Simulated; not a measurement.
# CH₃Ga (triplet): PBE, r2SCAN, PBE0, B3LYP, wB97M-V over vertical spin and charge gaps, cc-pVTZ, part 2 of 3

Gaussian basis; cc-pVTZ, all electrons in the functionals.

## (11) r2SCAN, charge 1, quartet

in.yaml reads:

```yaml
crystal:
  periodic: [false, false, false]
  atoms:
    - {symbol: C, position_ang: [0.000000, -0.088918, 1.623428]}
    - {symbol: Ga, position_ang: [0.000000, 0.009148, -0.287682]}
    - {symbol: H, position_ang: [0.000000, 0.334283, 2.622499]}
    - {symbol: H, position_ang: [0.000000, 1.420032, -0.970828]}
    - {symbol: H, position_ang: [0.000000, -1.327540, -1.096565]}
basis:
  gaussian: {orbitals: cc-pVTZ}
total_charge: 1
magnetization: {spin_polarized: true, initial_magnetization: 3}
hamiltonian: {xc: {name: r2SCAN}}
```

The run is started by

```sh
dft run in.yaml --threads 2 --pin off --events-out ev --progress --plain --max-ram 16896MiB --backend cuda --devices 0, --max-vram 18GiB
```

The program printed, shortened:

```text
Functional definition: r2SCAN
  name "r2SCAN"
  cite "Furness, Kaplan, Ning, Perdew & Sun, J. Phys. Chem. Lett. 11, 8208 (2020) doi:10.1021/acs.jpclett.0c02405"
  cite "Furness, Kaplan, Ning, Perdew & Sun, J. Phys. Chem. Lett. 11, 9248 (2020) doi:10.1021/acs.jpclett.0c03077"
  parent r2scan
[...]
707 factors; their error is unknown
[...]
mean field -53449.13923177 eV, -1964.2196376397 hartree, gradient 1.6e-5 eV, S^2 3.776617; 3 other end points of the search recorded, 0 dependent functions left out
reference -53449.13924737 eV, -1964.2196382130 hartree; 21, 18 occupied and 94, 97 virtual orbitals, 707 factors
Total energy: -53449.13924737 eV, -1964.2196382130 hartree
```

Wall time 4 s (1 × H100 (card shared with other runs) with 2 threads of AMD EPYC 7R13, shared host); peak host memory 0.82 GiB.

From the report: ⟨S²⟩ of the determinant 3.777 (pure quartet: 3.75).

From charge 0, triplet: +254.6 kcal/mol.

## (12) PBE0, charge 0, triplet

Edit in.yaml of step 11 so:

```diff
@@ -10,4 +10,4 @@
   gaussian: {orbitals: cc-pVTZ}
-total_charge: 1
-magnetization: {spin_polarized: true, initial_magnetization: 3}
-hamiltonian: {xc: {name: r2SCAN}}
+magnetization: {spin_polarized: true, initial_magnetization: 2}
+hamiltonian: {xc: {name: PBE0}}
+output: {forces: true, orbitals: {seedname: orbitals}}
```

The command is unchanged.

The program printed, shortened:

```text
Functional definition: PBE0
  name "PBE0"
  cite "Adamo & Barone, J. Chem. Phys. 110, 6158 (1999) doi:10.1063/1.478522"
  cite "Perdew, Burke & Ernzerhof, Phys. Rev. Lett. 77, 3865 (1996) doi:10.1103/PhysRevLett.77.3865"
  parent pbe
[...]
753 factors; their error is unknown
[...]
mean field -53452.77087271 eV, -1964.3530979827 hartree, gradient 1.7e-5 eV, S^2 2.009221; 0 other end points of the search recorded, 0 dependent functions left out
[...]
Atom 1 at     0.000000     0.009148    -0.287682 Å, force     0.000000     0.001641    -0.012725 eV/Å
Atom 2 at     0.000000     0.334283     2.622499 Å, force    -0.000000    -0.008873    -0.019276 eV/Å
Atom 3 at     0.000000     1.420032    -0.970828 Å, force    -0.000000    -0.021733     0.009833 eV/Å
Atom 4 at     0.000000    -1.327540    -1.096565 Å, force    -0.000000     0.020554     0.013694 eV/Å
Dipole moment:     0.000000     0.072871     0.064949 e Å
```

Wall time 1.5 s (1 × H100 (card shared with other runs) with 2 threads of AMD EPYC 7R13, shared host); peak host memory 0.82 GiB.

From the report: ⟨S²⟩ of the determinant 2.009 (pure triplet: 2.00).

## (13) PBE0, charge 0, singlet

Edit in.yaml of step 12 so:

```diff
@@ -10,4 +10,4 @@
   gaussian: {orbitals: cc-pVTZ}
-magnetization: {spin_polarized: true, initial_magnetization: 2}
+magnetization: {spin_polarized: true, initial_magnetization: 0}
 hamiltonian: {xc: {name: PBE0}}
-output: {forces: true, orbitals: {seedname: orbitals}}
+output: {orbitals: {seedname: orbitals}}
```

The run is started by

```sh
dft run in.yaml --threads 1 --pin off --events-out ev --progress --plain --max-ram 2816MiB --backend cpu
```

The program printed, shortened:

```text
Functional definition: PBE0
  name "PBE0"
  cite "Adamo & Barone, J. Chem. Phys. 110, 6158 (1999) doi:10.1063/1.478522"
  cite "Perdew, Burke & Ernzerhof, Phys. Rev. Lett. 77, 3865 (1996) doi:10.1103/PhysRevLett.77.3865"
  parent pbe
[...]
753 factors; their error is unknown
[...]
mean field -53452.37028068 eV, -1964.3383764973 hartree, gradient 2.7e-6 eV, S^2 0.972905; 4 other end points of the search recorded, 0 dependent functions left out
reference -53452.37030996 eV, -1964.3383775732 hartree; 20, 20 occupied and 95, 95 virtual orbitals, 753 factors
Total energy: -53452.37030996 eV, -1964.3383775732 hartree
```

It took 11 s on 1 thread of AMD EPYC 7R13, shared host; peak memory 0.39 GiB.

From the report: ⟨S²⟩ of the determinant 0.973 (pure singlet: 0.00). The determinant is far from a pure spin state, so its energy mixes those of several spin states (harmless only where they are near-degenerate, as at dissociation).

From charge 0, triplet: +9.2 kcal/mol.

## (14) PBE0, charge 0, quintet

Edit in.yaml of step 13 so:

```diff
@@ -10,4 +10,4 @@
   gaussian: {orbitals: cc-pVTZ}
-magnetization: {spin_polarized: true, initial_magnetization: 0}
+magnetization: {spin_polarized: true, initial_magnetization: 4}
 hamiltonian: {xc: {name: PBE0}}
-output: {orbitals: {seedname: orbitals}}
+output: {forces: true, orbitals: {seedname: orbitals}}
```

The run is started by

```sh
dft run in.yaml --threads 2 --pin off --events-out ev --progress --plain --max-ram 16896MiB --backend cuda --devices 0, --max-vram 18GiB
```

The program printed, shortened:

```text
Functional definition: PBE0
  name "PBE0"
  cite "Adamo & Barone, J. Chem. Phys. 110, 6158 (1999) doi:10.1063/1.478522"
  cite "Perdew, Burke & Ernzerhof, Phys. Rev. Lett. 77, 3865 (1996) doi:10.1103/PhysRevLett.77.3865"
  parent pbe
[...]
753 factors; their error is unknown
[...]
mean field -53447.12532329 eV, -1964.1456278681 hartree, gradient 4.2e-7 eV, S^2 6.017367; 2 other end points of the search recorded, 0 dependent functions left out
[...]
Atom 1 at     0.000000     0.009148    -0.287682 Å, force     0.000000     1.035831     1.345509 eV/Å
Atom 2 at     0.000000     0.334283     2.622499 Å, force    -0.000000     0.094737    -0.148122 eV/Å
Atom 3 at     0.000000     1.420032    -0.970828 Å, force    -0.000000     0.139779    -1.222979 eV/Å
Atom 4 at     0.000000    -1.327540    -1.096565 Å, force    -0.000000    -0.670334    -1.091447 eV/Å
Dipole moment:     0.000000    -0.034236    -0.137612 e Å
```

It took 3.8 s on 1 × H100 (card shared with other runs) with 2 threads of AMD EPYC 7R13, shared host; peak host memory 0.82 GiB.

From the report: ⟨S²⟩ of the determinant 6.017 (pure quintet: 6.00).

From charge 0, triplet: +130.2 kcal/mol.

The fields below are evaluated on a grid from the run's orbitals.

Frontier orbitals at PBE0/cc-pVTZ (alpha spin), with the share of their density that lies nearest to each atom:

| orbital | energy (eV) | lies on |
| --- | --- | --- |
| HOMO-1 | -7.10 | C1 78 %; H3 10 %; H4 6 % |
| HOMO | -3.44 | Ga2 44 %; H4, H5 about 19 % each; C1 15 % |
| LUMO | -0.34 | Ga2 38 %; H4, H5 about 23 % each; C1 9 % |

ELF in a plane through or near 5 of the atoms.

Ten even steps from '0' (0.00) to '9' (1.00):
```
0000000000000000000000000000
0000000000000000000000000000
0000000000000000000000000000
0000000011100000000000000000
0000001478630000121000000000
0000004799960001333200000000
0000017999981024665310000000
0000016999951157776532000000
0000003687212158526777420000
0000000232365438156999850000
0000000122356527638999960000
0000001365222125667899740000
0000002599984112333455310000
0000002799998400001110000000
0000002699998400000000000000
0000001489997300000000000000
0000000035663000000000000000
0000000000000000000000000000
0000000000000000000000000000
0000000000000000000000000000
```
The map spans 9.7 Å across and 8.1 Å up, centred on the molecule. Atoms in the plane (x, y in Å): C1 (1.2, 0.3), Ga2 (-0.7, 0.0), H3 (2.3, -0.1), H4 (-1.2, -1.5), H5 (-1.6, 1.3).

log10 of the density (e/Å³) in the same plane.

Ten even steps from '0' (-4.0) to '9' (1.7):
```
0000000000000000000000000000
0000000000000000000000000000
0000000011110000000000000000
0000001222222111221110000000
0000112334433222333221000000
0000123445543333343322100000
0000124466654444554433210000
0000224567665555666544321000
0000124456677666776655431100
0000123456899867897766432100
0000123456899866777766432100
0000123455677655666655432100
0000123456666554444444321000
0000123456765543333332210000
0000112345555432222211000000
0000012344544322111110000000
0000001233333211000000000000
0000000112221100000000000000
0000000000100000000000000000
0000000000000000000000000000
```
The map spans 9.7 Å across and 8.1 Å up, centred on the molecule. Atoms in the plane (x, y in Å): C1 (1.2, 0.3), Ga2 (-0.7, 0.0), H3 (2.3, -0.1), H4 (-1.2, -1.5), H5 (-1.6, 1.3).

On the surface of density 0.002 e/bohr³ the electrostatic potential runs from -0.51 V near C1 to 1.87 V near H5.

The spin density lies nearest to C1 45 %; H5 19 %; Ga2 16 %; H4 14 %.

## (15) PBE0, charge 1, doublet

Edit in.yaml of step 14 so:

```diff
@@ -10,3 +10,4 @@
   gaussian: {orbitals: cc-pVTZ}
-magnetization: {spin_polarized: true, initial_magnetization: 4}
+total_charge: 1
+magnetization: {spin_polarized: true, initial_magnetization: 1}
 hamiltonian: {xc: {name: PBE0}}
```

Launched as before.

The program printed, shortened:

```text
Functional definition: PBE0
  name "PBE0"
  cite "Adamo & Barone, J. Chem. Phys. 110, 6158 (1999) doi:10.1063/1.478522"
  cite "Perdew, Burke & Ernzerhof, Phys. Rev. Lett. 77, 3865 (1996) doi:10.1103/PhysRevLett.77.3865"
  parent pbe
[...]
753 factors; their error is unknown
[...]
mean field -53443.38317353 eV, -1964.0081064012 hartree, gradient 1.6e-5 eV, S^2 0.824063; 3 other end points of the search recorded, 0 dependent functions left out
[...]
Atom 1 at     0.000000     0.009148    -0.287682 Å, force     0.000000    -1.103800    -1.066969 eV/Å
Atom 2 at     0.000000     0.334283     2.622499 Å, force    -0.000000    -0.652213     0.643152 eV/Å
Atom 3 at     0.000000     1.420032    -0.970828 Å, force    -0.000000     0.142458     0.462030 eV/Å
Atom 4 at     0.000000    -1.327540    -1.096565 Å, force    -0.000000     0.140506     0.128044 eV/Å
Dipole moment:     0.000000     0.109150     0.645184 e Å
```

Wall time 3.6 s (1 × H100 (card shared with other runs) with 2 threads of AMD EPYC 7R13, shared host); peak host memory 0.82 GiB.

From the report: ⟨S²⟩ of the determinant 0.824 (pure doublet: 0.75).

From charge 0, triplet: +216.5 kcal/mol.

## (16) PBE0, charge 1, quartet

Edit in.yaml of step 15 so:

```diff
@@ -11,4 +11,4 @@
 total_charge: 1
-magnetization: {spin_polarized: true, initial_magnetization: 1}
+magnetization: {spin_polarized: true, initial_magnetization: 3}
 hamiltonian: {xc: {name: PBE0}}
-output: {forces: true, orbitals: {seedname: orbitals}}
+output: {orbitals: {seedname: orbitals}}
```

Same command.

The program printed, shortened:

```text
Functional definition: PBE0
  name "PBE0"
  cite "Adamo & Barone, J. Chem. Phys. 110, 6158 (1999) doi:10.1063/1.478522"
  cite "Perdew, Burke & Ernzerhof, Phys. Rev. Lett. 77, 3865 (1996) doi:10.1103/PhysRevLett.77.3865"
  parent pbe
[...]
753 factors; their error is unknown
[...]
mean field -53441.65410174 eV, -1963.9445641849 hartree, gradient 2.0e-5 eV, S^2 3.774239; 2 other end points of the search recorded, 0 dependent functions left out
reference -53441.65413389 eV, -1963.9445653662 hartree; 21, 18 occupied and 94, 97 virtual orbitals, 753 factors
Total energy: -53441.65413389 eV, -1963.9445653662 hartree
```

It took 2.2 s on 1 × H100 (card shared with other runs) with 2 threads of AMD EPYC 7R13, shared host; peak host memory 0.81 GiB.

From the report: ⟨S²⟩ of the determinant 3.774 (pure quartet: 3.75).

From charge 0, triplet: +256.4 kcal/mol.

## (17) B3LYP, charge 0, triplet

Edit in.yaml of step 16 so:

```diff
@@ -10,5 +10,3 @@
   gaussian: {orbitals: cc-pVTZ}
-total_charge: 1
-magnetization: {spin_polarized: true, initial_magnetization: 3}
-hamiltonian: {xc: {name: PBE0}}
-output: {orbitals: {seedname: orbitals}}
+magnetization: {spin_polarized: true, initial_magnetization: 2}
+hamiltonian: {xc: {name: B3LYP}}
```

Launched as before.

The program printed, shortened:

```text
Functional definition: B3LYP
  name "B3LYP"
  cite "Stephens, Devlin, Chabalowski & Frisch, J. Phys. Chem. 98, 11623 (1994) doi:10.1021/j100096a001"
  cite "Becke, Phys. Rev. A 38, 3098 (1988) doi:10.1103/PhysRevA.38.3098"
  cite "Lee, Yang & Parr, Phys. Rev. B 37, 785 (1988) doi:10.1103/PhysRevB.37.785"
  cite "Vosko, Wilk & Nusair, Can. J. Phys. 58, 1200 (1980) doi:10.1139/p80-159"
[...]
736 factors; their error is unknown
[...]
mean field -53462.57124718 eV, -1964.7132551014 hartree, gradient 5.0e-5 eV, S^2 2.007479; 0 other end points of the search recorded, 0 dependent functions left out
reference -53462.57147998 eV, -1964.7132636567 hartree; 21, 19 occupied and 94, 96 virtual orbitals, 736 factors
Total energy: -53462.57147998 eV, -1964.7132636567 hartree
```

It took 1.5 s on 1 × H100 (card shared with other runs) with 2 threads of AMD EPYC 7R13, shared host; peak host memory 0.81 GiB.

From the report: ⟨S²⟩ of the determinant 2.007 (pure triplet: 2.00).

## (18) B3LYP, charge 0, singlet

Edit in.yaml of step 17 so:

```diff
@@ -10,3 +10,3 @@
   gaussian: {orbitals: cc-pVTZ}
-magnetization: {spin_polarized: true, initial_magnetization: 2}
+magnetization: {spin_polarized: true, initial_magnetization: 0}
 hamiltonian: {xc: {name: B3LYP}}
```

The run is started by

```sh
dft run in.yaml --threads 1 --pin off --events-out ev --progress --plain --max-ram 2816MiB --backend cpu
```

The program printed, shortened:

```text
Functional definition: B3LYP
  name "B3LYP"
  cite "Stephens, Devlin, Chabalowski & Frisch, J. Phys. Chem. 98, 11623 (1994) doi:10.1021/j100096a001"
  cite "Becke, Phys. Rev. A 38, 3098 (1988) doi:10.1103/PhysRevA.38.3098"
  cite "Lee, Yang & Parr, Phys. Rev. B 37, 785 (1988) doi:10.1103/PhysRevB.37.785"
  cite "Vosko, Wilk & Nusair, Can. J. Phys. 58, 1200 (1980) doi:10.1139/p80-159"
[...]
736 factors; their error is unknown
[...]
mean field -53462.24792828 eV, -1964.7013733511 hartree, gradient 5.9e-6 eV, S^2 0.958086; 4 other end points of the search recorded, 0 dependent functions left out
reference -53462.24815914 eV, -1964.7013818351 hartree; 20, 20 occupied and 95, 95 virtual orbitals, 736 factors
Total energy: -53462.24815914 eV, -1964.7013818351 hartree
```

Run time: 10 s. Hardware: 1 thread of AMD EPYC 7R13, shared host; peak memory 0.39 GiB.

From the report: ⟨S²⟩ of the determinant 0.958 (pure singlet: 0.00). The determinant is far from a pure spin state, so its energy mixes those of several spin states (harmless only where they are near-degenerate, as at dissociation).

From charge 0, triplet: +7.5 kcal/mol.

## (19) B3LYP, charge 0, quintet

Edit in.yaml of step 18 so:

```diff
@@ -10,3 +10,3 @@
   gaussian: {orbitals: cc-pVTZ}
-magnetization: {spin_polarized: true, initial_magnetization: 0}
+magnetization: {spin_polarized: true, initial_magnetization: 4}
 hamiltonian: {xc: {name: B3LYP}}
```

The run is started by

```sh
dft run in.yaml --threads 2 --pin off --events-out ev --progress --plain --max-ram 16896MiB --backend cuda --devices 0, --max-vram 18GiB
```

The program printed, shortened:

```text
Functional definition: B3LYP
  name "B3LYP"
  cite "Stephens, Devlin, Chabalowski & Frisch, J. Phys. Chem. 98, 11623 (1994) doi:10.1021/j100096a001"
  cite "Becke, Phys. Rev. A 38, 3098 (1988) doi:10.1103/PhysRevA.38.3098"
  cite "Lee, Yang & Parr, Phys. Rev. B 37, 785 (1988) doi:10.1103/PhysRevB.37.785"
  cite "Vosko, Wilk & Nusair, Can. J. Phys. 58, 1200 (1980) doi:10.1139/p80-159"
[...]
736 factors; their error is unknown
[...]
mean field -53456.80748681 eV, -1964.5014408149 hartree, gradient 2.2e-5 eV, S^2 6.015121; 3 other end points of the search recorded, 0 dependent functions left out
reference -53456.80771972 eV, -1964.5014493742 hartree; 22, 18 occupied and 93, 97 virtual orbitals, 736 factors
Total energy: -53456.80771972 eV, -1964.5014493742 hartree
```

It took 4.7 s on 1 × H100 (card shared with other runs) with 2 threads of AMD EPYC 7R13, shared host; peak host memory 0.81 GiB.

From the report: ⟨S²⟩ of the determinant 6.015 (pure quintet: 6.00).

From charge 0, triplet: +132.9 kcal/mol.

## (20) B3LYP, charge 1, doublet

Edit in.yaml of step 19 so:

```diff
@@ -10,3 +10,4 @@
   gaussian: {orbitals: cc-pVTZ}
-magnetization: {spin_polarized: true, initial_magnetization: 4}
+total_charge: 1
+magnetization: {spin_polarized: true, initial_magnetization: 1}
 hamiltonian: {xc: {name: B3LYP}}
```

Launched as before.

The program printed, shortened:

```text
Functional definition: B3LYP
  name "B3LYP"
  cite "Stephens, Devlin, Chabalowski & Frisch, J. Phys. Chem. 98, 11623 (1994) doi:10.1021/j100096a001"
  cite "Becke, Phys. Rev. A 38, 3098 (1988) doi:10.1103/PhysRevA.38.3098"
  cite "Lee, Yang & Parr, Phys. Rev. B 37, 785 (1988) doi:10.1103/PhysRevB.37.785"
  cite "Vosko, Wilk & Nusair, Can. J. Phys. 58, 1200 (1980) doi:10.1139/p80-159"
[...]
736 factors; their error is unknown
[...]
mean field -53453.28263455 eV, -1964.3719048834 hartree, gradient 2.2e-5 eV, S^2 0.798382; 3 other end points of the search recorded, 0 dependent functions left out
reference -53453.28286066 eV, -1964.3719131927 hartree; 20, 19 occupied and 95, 96 virtual orbitals, 736 factors
Total energy: -53453.28286066 eV, -1964.3719131927 hartree
```

Run time: 1.8 s. Hardware: 1 × H100 (card shared with other runs) with 2 threads of AMD EPYC 7R13, shared host; peak host memory 0.81 GiB.

From the report: ⟨S²⟩ of the determinant 0.798 (pure doublet: 0.75).

From charge 0, triplet: +214.2 kcal/mol.

[end of part 2 of 3]
